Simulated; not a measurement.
# Th2Ge3 (P-6m2): exact exchange against the cheap answer

How far do hybrid functionals move Th2Ge3 (P-6m2) from its cheap description, and at what price?

Program: an electronic-structure code. Level of theory: DFT at several levels, plane waves, PAW. These are calculated values, not measurements.

7 further runs of the same task are left out: 7 set aside as unsound or not needed.

## (1) The system as given

Symmetry: P-6m2, No. 187, hexagonal system. The conventional cell has a = 4.308 Å, b = 4.308 Å, c = 7.900 Å, α = 90.00°, β = 90.00°, γ = 120.00°. Ge (site symmetry -6m2) has 3 Ge at 2.49 Å as nearest neighbours. Ge (site symmetry -6m2) is surrounded by 6 Th at 3.11 Å. Around Th (site symmetry 3m) lie 9 Ge at 3.11 to 3.25 Å.

Coordinates:

```
CELL_PARAMETERS angstrom
4.30816 0.00000 0.00000
-2.15408 3.73098 0.00000
0.00000 0.00000 7.89988
ATOMIC_POSITIONS crystal
Ge 0.33333 0.66667 0.50000
Ge 0.66667 0.33333 0.00000
Ge 0.66667 0.33333 0.50000
Th 0.00000 0.00000 0.23537
Th 0.00000 0.00000 0.76463
```

An earlier run at PBE left this cell at 25.396 Å³/atom and 0.00 GPa (6×6×4 mesh), no gap.

All runs below keep this geometry.

Levels to run, all on a 6×6×2 mesh: PBE; HSE06 form (fraction 0.2); HSE06; HSE06 form (screening 0.6 Å⁻¹). Hardware: 8 threads of Arm Neoverse V1, shared host.

## (2) PBE

File input.yaml:

```yaml
crystal:
  lattice:
    - [4.3081604847, 0.0, 0.0]
    - [-2.1540802423, 3.7309764233, 0.0]
    - [0.0, 0.0, 7.8998830116]
  atoms:
    - { symbol: Ge, position: [0.3333333333, 0.6666666667, 0.5] }
    - { symbol: Ge, position: [0.6666666667, 0.3333333333, 0.0] }
    - { symbol: Ge, position: [0.6666666667, 0.3333333333, 0.5] }
    - { symbol: Th, position: [0.0, 0.0, 0.2353687053] }
    - { symbol: Th, position: [0.0, 0.0, 0.7646312947] }
basis:
  ecutwfc: 420
  ecutrho_ratio: 4
kpoints:
  mp_grid: { grid: [6, 6, 2] }
hamiltonian:
  xc: pbe
scf:
  occupations: { method: gaussian, width: 0.05 }
output:
  forces: true
  stress: true
  eigenvalues: true
  populations: true
  hubbard: { sites: [{ species: Th, l: f }] }
  write_density: true
  write_potential: true
  elf: true
  volumetric_format: npy
```

Command:

```bash
> dft run input.yaml --threads 8 --pin off --max-ram 12288MiB --backend cpu --events-out ev --progress --plain --runs-dir out
```

Output, cut to the lines that bear on the results:

```text
Warning: RAYON_NUM_THREADS=8 ignored (pool sized by the plan → 8); use --threads N
Th: projections on atomic orbitals take those of the free atom [Xe 4f14 5d10] 5f0 6s2 6p6 6d2 7s2, of charge +0.00 (hamiltonian.pseudopotentials.projection_atoms); the dataset's partial waves leave at most 9.8e-5 of an orbital's norm unspanned inside its sphere
[...]
Pseudopotentials: kind: paw
Pseudopotential: Ge, paw, valence charge 14, recommended cutoff 420 eV (normal), Ge.paw
Pseudopotential: Th, paw, valence charge 12, recommended cutoff 420 eV (normal), Th.paw
Functional definition: PBE
[...]
Crystal: 5 atoms, lattice volume = 126.980 Å³
[...]
        0.000000       0.000000       0.690292
  P = ⅓ Tr σ = 0.2320 GPa (2.320 kbar)
--- Band table (eV; the first three rows and the last of 14) ---
[...]
--- Löwdin populations: 5 sites ---
  site symbol       q [e]
     0     Ge     14.1124
     1     Ge     14.4096
     2     Ge     14.0494
     3     Th     11.6570
     4     Th     11.6570
  spilling = 0.001735 (of n_electrons = 66.000000)
--- Occupation matrices: 2 shells (Löwdin-built; ε = 2.00e-2, provisional) ---
  Th3 f_5F: site group C3v (3m)
  Th3 f_5F -      Tr n = 0.2587  λ = 0.019 0.021 0.038 0.038 0.040 0.051 0.051  [7× z3 0.14 E(0.57)]
  Th4 f_5F: site group C3v (3m)
  Th4 f_5F -      Tr n = 0.2587  λ = 0.019 0.021 0.038 0.038 0.040 0.051 0.051  [7× z3 0.14 E(0.57)]
  Tr n, λ and their labels are of the run-group-symmetrised matrices; stabiliser: 24 of 24 elements of G0×{1,Θ} (closed), max defect 3.2e-16 at τ = 4.2e-3
```

Run time: 1.6 s. Hardware: 8 threads of Arm Neoverse V1, shared host; peak memory 0.55 GiB.

This gives: volume 25.396 Å³/atom, pressure 0.23 GPa, metallic.

Density in a lattice plane of the grid's cell (edges 4.31 and 7.90 Å, at 0.333 of the third edge), which holds Ge.

Ten even steps from '0' (0.08 e/Å³) to '9' (43.88 e/Å³):
```
00000000011000
00000000000000
00000000000000
00000000000000
00000000000000
00000000000000
00000000000000
00000000000000
00000000011000
00000000297100
00000000011000
00000000000000
00000000000000
00000000000000
00000000000000
00000000000000
00000000000000
00000000000000
00000000011000
00000000297100
```
Columns run along the first of these edges and rows up along the second, over one cell in 14 and 20 even steps from the bottom left corner. Atoms in the plane (fractional): Ge at (0.67, 0.00), Ge at (0.67, 0.50).

ELF in the same plane.

Ten even steps from '0' (0.05) to '9' (0.63):
```
84125986200369
41002698656798
21111269999984
24553124677631
25763112344311
13432113677531
22222248999963
44444577666776
66666765200367
76666764000156
66666765200367
44444577666776
22222248999963
13432113677531
25763112344311
24553124677631
21111269999984
41002698656798
84125986200369
96337974000168
```
Columns run along the first of these edges and rows up along the second, over one cell in 14 and 20 even steps from the bottom left corner. Atoms in the plane (fractional): Ge at (0.67, 0.00), Ge at (0.67, 0.50).

Both are smooth fields of the valence electrons: close to the nuclei they are not physical.

Maxima of ELF outside the ion cores: 0.75 beside Ge, off the lines to its neighbours, 1.4 Å from Ge; 0.52 on the Ge–Ge line, 1.3 Å from Ge.

ELF in the plane through atom 2 (Ge) and two of its nearest Th neighbours, 7.2 Å on a side, that atom in the middle and its first bond to the right.

Ten even steps from '0' (0.01) to '9' (0.81):
```
4212467426986699522454101
2000257448930059722553000
3000357448960179723664211
5434567424899998412576544
7766775311367752112456655
4666543223333332211122222
1333211357777776521124543
1111012477654557631489999
2221113675310145743797349
5542124775201025644892005
7642113675410146743797249
7531111367654557742379999
5322332225777776531124553
4224676322456543223444443
2125887521122211135777677
2125776421111101257654445
2222333222332112467530003
2221112245654212477520103
2233334567764211257642124
```
Atoms in the plane (Å from the middle): Ge (-3.0, 3.1), Ge (3.4, 3.2), Th (0.1, 3.1), Ge (0.0, 0.0), Th (3.1, 0.0), Ge (3.0, -3.1).

(Part 1 of 4 ends here.)
